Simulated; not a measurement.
# CH8B2Si: a spread of methods and bases, part 2 of 2

Gaussian basis; the settings change from run to run. Earlier steps stand in the parts before.

**7. wB97X/def2-TZVP**

Set apart from the defaults: a grid of angular degree 23, relativity set to none.

The input, in.yaml:

```yaml
crystal:
  periodic: [false, false, false]
  atoms:
    - {symbol: B, position_ang: [-1.771937, 1.607525, -0.593044]}
    - {symbol: B, position_ang: [-1.064409, 0.181750, -0.798224]}
    - {symbol: Si, position_ang: [0.121113, -0.415779, 0.736268]}
    - {symbol: C, position_ang: [1.807015, -0.985485, 0.134335]}
    - {symbol: H, position_ang: [-2.806427, 1.741204, 0.001796]}
    - {symbol: H, position_ang: [-1.220216, 2.622640, -0.925538]}
    - {symbol: H, position_ang: [-1.132577, -0.582170, -1.717522]}
    - {symbol: H, position_ang: [-0.614488, -1.549216, 1.375920]}
    - {symbol: H, position_ang: [0.297542, 0.629187, 1.785066]}
    - {symbol: H, position_ang: [1.703411, -1.793931, -0.592159]}
    - {symbol: H, position_ang: [2.410605, -1.345627, 0.970464]}
    - {symbol: H, position_ang: [2.347268, -0.165199, -0.343365]}
basis:
  gaussian: {orbitals: def2-TZVP, final_grid: {core_spheres: 8, valence_spheres: 7, degree: 23}}
hamiltonian: {xc: {name: wB97X}, pseudopotentials: {relativity: none}}
output: {forces: true}
```

The run is started by

```console
$ dft run in.yaml --threads 2 --pin off --events-out ev --progress --plain --max-ram 4352MiB
```

Output:

```text
Functional definition: wB97X
  name "wB97X"
  cite "Chai & Head-Gordon, J. Chem. Phys. 128, 084106 (2008) doi:10.1063/1.2834918"
  cite "Becke, J. Chem. Phys. 107, 8554 (1997) doi:10.1063/1.475007"
  parameter omega = 0.3/bohr
  parameter cx = 0.157706
  parameter cx1 = 0.726479
  parameter cx2 = 1.04760
  parameter cx3 = -5.70635
  parameter cx4 = 13.2794
  parameter css1 = -4.33879
  parameter css2 = 18.2308
  parameter css3 = -31.7430
  parameter css4 = 17.2901
  parameter cos1 = 2.37031
  parameter cos2 = -11.3995
  parameter cos3 = 6.58405
  parameter cos4 = -3.78132
  # The coefficients of nought are those of the uniform gas.
  exchange = spin_sum(e_x_unif_sr(omega)*poly(b97_u_x, 1 - cx, cx1, cx2, cx3, cx4)) + cx*exact_x_sr(omega)
      + exact_x_lr(omega)
  correlation = spin_sum(e_c_pw_same_spin*poly(b97_u_same, 1, css1, css2, css3, css4))
      + integral(e_c_pw_opposite_spin*poly(b97_u_opposite, 1, cos1, cos2, cos3, cos4))
1122 factors; their error is unknown
351 factors; integrals over basis functions are off by at most 1.5e-5 eV
mean field evaluation 1: about -10393.5652 eV, gradient 3.4e1 eV
mean field evaluation 2: about -10395.2678 eV, gradient 2.3e1 eV
mean field evaluation 4: about -10396.4900 eV, gradient 7.7e-1 eV
mean field evaluation 8: about -10396.4997 eV, gradient 3.0e-1 eV
mean field evaluation 16: about -10396.4998 eV, gradient 5.7e-5 eV
mean field -10396.49984696 eV, -382.0643223751 hartree, gradient 6.1e-5 eV, S^2 0.000000; 0 other end points of the search recorded, 0 dependent functions left out
the calculation of the forces begins
reference -10396.49980247 eV, -382.0643207401 hartree; 19, 19 occupied and 159, 159 virtual orbitals, 1122 factors
Total energy: -10396.49980247 eV, -382.0643207401 hartree
Atom 0 at    -1.771937     1.607525    -0.593044 Å, force    -0.164419     0.304409     0.019270 eV/Å
Atom 1 at    -1.064409     0.181750    -0.798224 Å, force     0.159098    -0.255730     0.011145 eV/Å
Atom 2 at     0.121113    -0.415779     0.736268 Å, force     0.001405    -0.069538     0.050908 eV/Å
Atom 3 at     1.807015    -0.985485     0.134335 Å, force    -0.037948     0.022630     0.040650 eV/Å
Atom 4 at    -2.806427     1.741204     0.001796 Å, force     0.021827    -0.019720    -0.028134 eV/Å
Atom 5 at    -1.220216     2.622640    -0.925538 Å, force    -0.005140    -0.039134    -0.003194 eV/Å
Atom 6 at    -1.132577    -0.582170    -1.717522 Å, force    -0.030029     0.044384    -0.007745 eV/Å
Atom 7 at    -0.614488    -1.549216     1.375920 Å, force     0.052781     0.056195    -0.024761 eV/Å
Atom 8 at     0.297542     0.629187     1.785066 Å, force    -0.005826    -0.033136    -0.047222 eV/Å
Atom 9 at     1.703411    -1.793931    -0.592159 Å, force     0.007690     0.012841     0.021673 eV/Å
Atom 10 at     2.410605    -1.345627     0.970464 Å, force     0.002584    -0.000913    -0.049683 eV/Å
Atom 11 at     2.347268    -0.165199    -0.343365 Å, force    -0.002023    -0.022289     0.017093 eV/Å
Dipole moment:     0.146377    -0.085059    -0.101490 e Å
```

It took 4.4 s on 2 threads of Arm Neoverse V1, shared host; peak memory 0.43 GiB.

Largest force 0.347 eV/Å, dipole 0.95 D.

**8. wB97M-V/cc-pVTZ-DK**

Options: multiplicity 3.

in.yaml: that of step 7 with these lines changed.

```diff
@@ -16,4 +16,5 @@
 basis:
-  gaussian: {orbitals: def2-TZVP, final_grid: {core_spheres: 8, valence_spheres: 7, degree: 23}}
-hamiltonian: {xc: {name: wB97X}, pseudopotentials: {relativity: none}}
+  gaussian: {orbitals: cc-pVTZ-DK}
+magnetization: {spin_polarized: true, initial_magnetization: 2}
+hamiltonian: {xc: {name: wB97M-V}}
 output: {forces: true}
```

Launched as before.

Output:

```text
Functional definition: wB97M-V
  name "wB97M-V"
  cite "Mardirossian & Head-Gordon, J. Chem. Phys. 144, 214110 (2016) doi:10.1063/1.4952647"
  cite "Becke, J. Chem. Phys. 107, 8554 (1997) doi:10.1063/1.475007"
  cite "Vydrov & Van Voorhis, J. Chem. Phys. 133, 244103 (2010) doi:10.1063/1.3521275"
  # Of w^i u^j: cxij and so on, Table III.
  parameter omega = 0.3/bohr
  parameter cx = 0.15
  parameter cx01 = 1.007
  parameter cx10 = 0.259
  parameter css00 = 0.443
  parameter css04 = -1.437
  parameter css10 = -4.535
  parameter css20 = -3.390
  parameter css43 = 4.278
  parameter cos00 = 1.000
  parameter cos10 = 1.358
  parameter cos20 = 2.924
  parameter cos21 = -8.812
  parameter cos60 = -1.390
  parameter cos61 = 9.142
  parameter b = 6.0
  parameter c = 0.01
  gx(w, u) = 1 - cx + cx01*u + cx10*w
  gss(w, u) = css00 + css04*u^4 + css10*w + css20*w^2 + css43*w^4*u^3
  gos(w, u) = cos00 + cos10*w + (cos20 + cos21*u)*w^2 + (cos60 + cos61*u)*w^6
  exchange = spin_sum(e_x_unif_sr(omega)*gx(b97_w, b97_u_x)) + cx*exact_x_sr(omega) + exact_x_lr(omega)
  correlation = spin_sum(e_c_pw_mod_same_spin*gss(b97_w, b97_u_same))
      + integral(e_c_pw_mod_opposite_spin*gos(b97_w_opposite, b97_u_opposite)) + vv10(b, c)
1356 factors; their error is unknown
337 factors; integrals over basis functions are off by at most 1.6e-5 eV
mean field evaluation 1: about -10404.9841 eV, gradient 2.6e1 eV
mean field evaluation 2: about -10406.7699 eV, gradient 1.8e1 eV
mean field evaluation 4: about -10408.3571 eV, gradient 8.2e-1 eV
mean field evaluation 8: about -10408.3839 eV, gradient 1.3e-1 eV
mean field evaluation 16: about -10408.3794 eV, gradient 5.6e-3 eV
mean field evaluation 32: about -10407.6561 eV, gradient 6.0e0 eV
mean field -10408.37942081 eV, -382.5008886617 hartree, gradient 2.0e-5 eV, S^2 2.007013; 4 other end points of the search recorded, 0 dependent functions left out
the calculation of the forces begins
reference -10408.37947855 eV, -382.5008907839 hartree; 20, 18 occupied and 216, 218 virtual orbitals, 1356 factors
Total energy: -10408.37947855 eV, -382.5008907839 hartree
Relativity: scalar
Atom 0 at    -1.771937     1.607525    -0.593044 Å, force    -0.105522     2.009999     1.632496 eV/Å
Atom 1 at    -1.064409     0.181750    -0.798224 Å, force     0.267926    -1.901535    -1.700086 eV/Å
Atom 2 at     0.121113    -0.415779     0.736268 Å, force     0.225659     0.119519     0.978681 eV/Å
Atom 3 at     1.807015    -0.985485     0.134335 Å, force    -0.072863     0.097306    -0.495776 eV/Å
Atom 4 at    -2.806427     1.741204     0.001796 Å, force    -0.069725    -0.192343    -0.295101 eV/Å
Atom 5 at    -1.220216     2.622640    -0.925538 Å, force    -0.119069    -0.169986    -0.288272 eV/Å
Atom 6 at    -1.132577    -0.582170    -1.717522 Å, force     0.184291    -0.033588     0.314682 eV/Å
Atom 7 at    -0.614488    -1.549216     1.375920 Å, force     0.043050     0.047916    -0.144193 eV/Å
Atom 8 at     0.297542     0.629187     1.785066 Å, force    -0.123563     0.019401    -0.233274 eV/Å
Atom 9 at     1.703411    -1.793931    -0.592159 Å, force     0.021420     0.075004     0.066458 eV/Å
Atom 10 at     2.410605    -1.345627     0.970464 Å, force    -0.169121     0.009840     0.117632 eV/Å
Atom 11 at     2.347268    -0.165199    -0.343365 Å, force    -0.082484    -0.081533     0.046754 eV/Å
Dipole moment:     0.323168    -0.116639     0.136533 e Å
```

Wall time 49 s (2 threads of Arm Neoverse V1, shared host); peak memory 1 GiB.

Largest force 2.592 eV/Å, dipole 1.78 D, ⟨S²⟩ 2.007.

**9. CAM-B3LYP/6-31++G****

Set apart from the defaults: the search for lower states set to off.

in.yaml: that of step 8 with these lines changed.

```diff
@@ -16,5 +16,5 @@
 basis:
-  gaussian: {orbitals: cc-pVTZ-DK}
-magnetization: {spin_polarized: true, initial_magnetization: 2}
-hamiltonian: {xc: {name: wB97M-V}}
+  gaussian: {orbitals: "6-31++G**"}
+hamiltonian: {xc: {name: CAM-B3LYP}}
+scf: {lower_state_search: off}
 output: {forces: true}
```

The command is unchanged.

Output:

```text
Functional definition: CAM-B3LYP
  name "CAM-B3LYP"
  cite "Yanai, Tew & Handy, Chem. Phys. Lett. 393, 51 (2004) doi:10.1016/j.cplett.2004.06.011"
  cite "Iikura, Tsuneda, Yanai & Hirao, J. Chem. Phys. 115, 3540 (2001) doi:10.1063/1.1383587"
  cite "Becke, Phys. Rev. A 38, 3098 (1988) doi:10.1103/PhysRevA.38.3098"
  cite "Lee, Yang & Parr, Phys. Rev. B 37, 785 (1988) doi:10.1103/PhysRevB.37.785"
  cite "Vosko, Wilk & Nusair, Can. J. Phys. 58, 1200 (1980) doi:10.1139/p80-159"
  parameter alpha = 0.19
  parameter beta = 0.46
  parameter omega = 0.33/bohr
  parameter ac = 0.81
  # Exact exchange under (alpha + beta erf(omega r))/r, Becke's under what is left of 1/r.
  exchange = (1 - alpha - beta)*b88_x + beta*b88_x_sr(omega) + alpha*exact_x + beta*exact_x_lr(omega)
  correlation = (1 - ac)*vwn5_c + ac*lyp_c
these checks for a lower state are left out or cut short: stability, starts, cluster_reference, orbital_swaps, neighbouring_geometries, increment
1145 factors; integrals over basis functions are off by at most 1.2e-3 eV
429 factors; integrals over basis functions are off by at most 2.1e-5 eV
mean field evaluation 1: about -10388.5628 eV, gradient 4.7e1 eV
mean field evaluation 2: about -10390.1913 eV, gradient 3.9e1 eV
mean field evaluation 4: about -10394.0705 eV, gradient 1.1e0 eV
mean field evaluation 8: about -10394.1929 eV, gradient 2.9e-2 eV
mean field evaluation 16: about -10394.1929 eV, gradient 1.3e-5 eV
mean field -10394.19293784 eV, -381.9795450287 hartree, gradient 3.9e-6 eV, S^2 0.000000; 0 other end points of the search recorded, 0 dependent functions left out
the calculation of the forces begins
reference -10394.19313754 eV, -381.9795523675 hartree; 19, 19 occupied and 109, 109 virtual orbitals, 1145 factors
Total energy: -10394.19313754 eV, -381.9795523675 hartree
Atom 0 at    -1.771937     1.607525    -0.593044 Å, force    -0.158363     0.274118     0.001478 eV/Å
Atom 1 at    -1.064409     0.181750    -0.798224 Å, force     0.116243    -0.217126    -0.040631 eV/Å
Atom 2 at     0.121113    -0.415779     0.736268 Å, force    -0.169817    -0.007171     0.105930 eV/Å
Atom 3 at     1.807015    -0.985485     0.134335 Å, force     0.033355    -0.010748     0.022339 eV/Å
Atom 4 at    -2.806427     1.741204     0.001796 Å, force     0.048706    -0.008154    -0.031172 eV/Å
Atom 5 at    -1.220216     2.622640    -0.925538 Å, force    -0.028058    -0.048875     0.013887 eV/Å
Atom 6 at    -1.132577    -0.582170    -1.717522 Å, force    -0.020338     0.057560     0.025632 eV/Å
Atom 7 at    -0.614488    -1.549216     1.375920 Å, force     0.058235     0.045270    -0.009596 eV/Å
Atom 8 at     0.297542     0.629187     1.785066 Å, force    -0.001760    -0.039310    -0.039305 eV/Å
Atom 9 at     1.703411    -1.793931    -0.592159 Å, force     0.022414    -0.041042    -0.031491 eV/Å
Atom 10 at     2.410605    -1.345627     0.970464 Å, force     0.049580    -0.023965     0.007397 eV/Å
Atom 11 at     2.347268    -0.165199    -0.343365 Å, force     0.049802     0.019444    -0.024468 eV/Å
Dipole moment:     0.137857    -0.084551    -0.096779 e Å
Checks for a lower state left out: stability, starts, cluster_reference, orbital_swaps, neighbouring_geometries, increment
```

It took 3.2 s on 2 threads of Arm Neoverse V1, shared host.

Largest force 0.317 eV/Å, dipole 0.91 D.

**10. PBE0-DH/6-31G***

Options: atoms shaken by 0.08 Å.

The input, in.yaml:

```yaml
crystal:
  periodic: [false, false, false]
  atoms:
    - {symbol: B, position_ang: [-1.829132, 1.558351, -0.609941]}
    - {symbol: B, position_ang: [-1.072769, 0.270522, -0.861076]}
    - {symbol: Si, position_ang: [0.118408, -0.422180, 0.739451]}
    - {symbol: C, position_ang: [1.765823, -1.023206, 0.069985]}
    - {symbol: H, position_ang: [-2.831574, 1.759360, 0.099870]}
    - {symbol: H, position_ang: [-1.169450, 2.568965, -0.929442]}
    - {symbol: H, position_ang: [-1.119373, -0.551273, -1.841140]}
    - {symbol: H, position_ang: [-0.735136, -1.468230, 1.332363]}
    - {symbol: H, position_ang: [0.350129, 0.659972, 1.719286]}
    - {symbol: H, position_ang: [1.739838, -1.844616, -0.629364]}
    - {symbol: H, position_ang: [2.357284, -1.207000, 1.021040]}
    - {symbol: H, position_ang: [2.485144, -0.102763, -0.325132]}
basis:
  gaussian: {orbitals: "6-31G*"}
hamiltonian: {xc: {name: PBE0-DH}}
output: {forces: true}
```

Launched as before.

Output:

```text
Functional definition: PBE0-DH
  name "PBE0-DH"
  cite "Brémond & Adamo, J. Chem. Phys. 135, 024106 (2011) doi:10.1063/1.3604569"
  cite "Perdew, Burke & Ernzerhof, Phys. Rev. Lett. 77, 3865 (1996) doi:10.1103/PhysRevLett.77.3865"
  parameter a = 1/2
  parameter c = 1/8
  exchange = (1 - a)*pbe_x + a*exact_x
  correlation = (1 - c)*pbe_c + c*(mp2_os + mp2_ss)
843 factors; integrals over basis functions are off by at most 7.1e-4 eV
mean field evaluation 1: about -10383.2475 eV, gradient 2.8e1 eV
mean field evaluation 2: about -10383.2791 eV, gradient 2.8e1 eV
mean field evaluation 4: about -10385.3889 eV, gradient 2.1e0 eV
mean field evaluation 8: about -10385.4056 eV, gradient 2.7e-2 eV
mean field evaluation 16: about -10385.4056 eV, gradient 8.1e-6 eV
mean field -10385.40563861 eV, -381.6566177383 hartree, gradient 8.1e-6 eV, S^2 0.000000; 0 other end points of the search recorded, 0 dependent functions left out
8 core orbitals not correlated: weight in the atoms' cores, before any rotation towards them, 1.000 or more for the frozen orbitals, at most 0.000 for the correlated occupied ones
reference -10385.40565534 eV, -381.6566183529 hartree; 11, 11 occupied and 61, 61 virtual orbitals, 843 factors
second order -12.51564549 eV of doubles, -0.00000000 eV of singles
the calculation of the forces begins
Total energy: -10386.97011102 eV, -381.7141110389 hartree
Atom 0 at    -1.829132     1.558351    -0.609941 Å, force    -1.149575     3.268022     1.156474 eV/Å
Atom 1 at    -1.072769     0.270522    -0.861076 Å, force     1.089178    -4.009485    -1.111248 eV/Å
Atom 2 at     0.118408    -0.422180     0.739451 Å, force    -0.595347     0.993286    -1.698442 eV/Å
Atom 3 at     1.765823    -1.023206     0.069985 Å, force     2.842765     2.996941     1.331246 eV/Å
Atom 4 at    -2.831574     1.759360     0.099870 Å, force     0.770898    -0.174842    -0.783157 eV/Å
Atom 5 at    -1.169450     2.568965    -0.929442 Å, force    -0.630383    -0.587897     0.181742 eV/Å
Atom 6 at    -1.119373    -0.551273    -1.841140 Å, force     0.210620     1.117934     1.227407 eV/Å
Atom 7 at    -0.735136    -1.468230     1.332363 Å, force     0.058998    -0.276620     0.204499 eV/Å
Atom 8 at     0.350129     0.659972     1.719286 Å, force     0.088597    -0.050341     0.240448 eV/Å
Atom 9 at     1.739838    -1.844616    -0.629364 Å, force     0.207237    -0.207202    -0.033614 eV/Å
Atom 10 at     2.357284    -1.207000     1.021040 Å, force    -0.547037    -0.755854    -1.147509 eV/Å
Atom 11 at     2.485144    -0.102763    -0.325132 Å, force    -2.345951    -2.313941     0.432154 eV/Å
Dipole moment:     0.228994    -0.152572    -0.001661 e Å
```

Wall time 4.7 s (2 threads of Arm Neoverse V1, shared host).

Largest force 4.340 eV/Å, dipole 1.32 D.

**11. All runs side by side**

```csv
level,charge,multiplicity,geometry,functions,energy (eV),time
wB97/pcseg-2,0,1,shaken,236,-10392.364,12 s
B97/6-31++G**,0,1,relaxed,128,-10394.288,8.5 s
wB97X/aug-cc-pVDZ,0,1,shaken,168,-10393.472,9 s
B2PLYP/def2-mTZVPP,0,1,relaxed,124,-10390.203,8 s
LC-wPBE/aug-cc-pVTZ,1,2,relaxed,372,-10383.002,30 s
wB97X/def2-TZVP,0,1,relaxed,178,-10396.500,4.4 s
wB97M-V/cc-pVTZ-DK,0,3,relaxed,236,-10408.379,49 s
CAM-B3LYP/6-31++G**,0,1,relaxed,128,-10394.193,3.2 s
PBE0-DH/6-31G*,0,1,shaken,80,-10386.970,4.7 s
```

**12. Summary of results**

This closing draws on all 2 parts.

```
                                         quantity                       value
                                             runs                           9
                                         quickest  CAM-B3LYP/6-31++G**, 3.2 s
                                          slowest    wB97M-V/cc-pVTZ-DK, 49 s
spread of total energies, same state and geometry                      6.3 eV
                  dipole, same state and geometry              0.91 to 1.00 D
```

What this shows: wB97M-V/cc-pVTZ-DK took 15 times as long as CAM-B3LYP/6-31++G**. The jobs differ in tasks and options as well as level. The totals spread over 6 eV; they can't be compared across methods or bases. At the PBE0-D4/def2-TZVP geometry and in the same state, runs without warnings or point charges leave forces up to 0.35 eV/Å (wB97X/def2-TZVP), against 16.9 eV/Å where the atoms were moved. At that geometry and state the dipole changes by 10 % between the lowest and highest value.
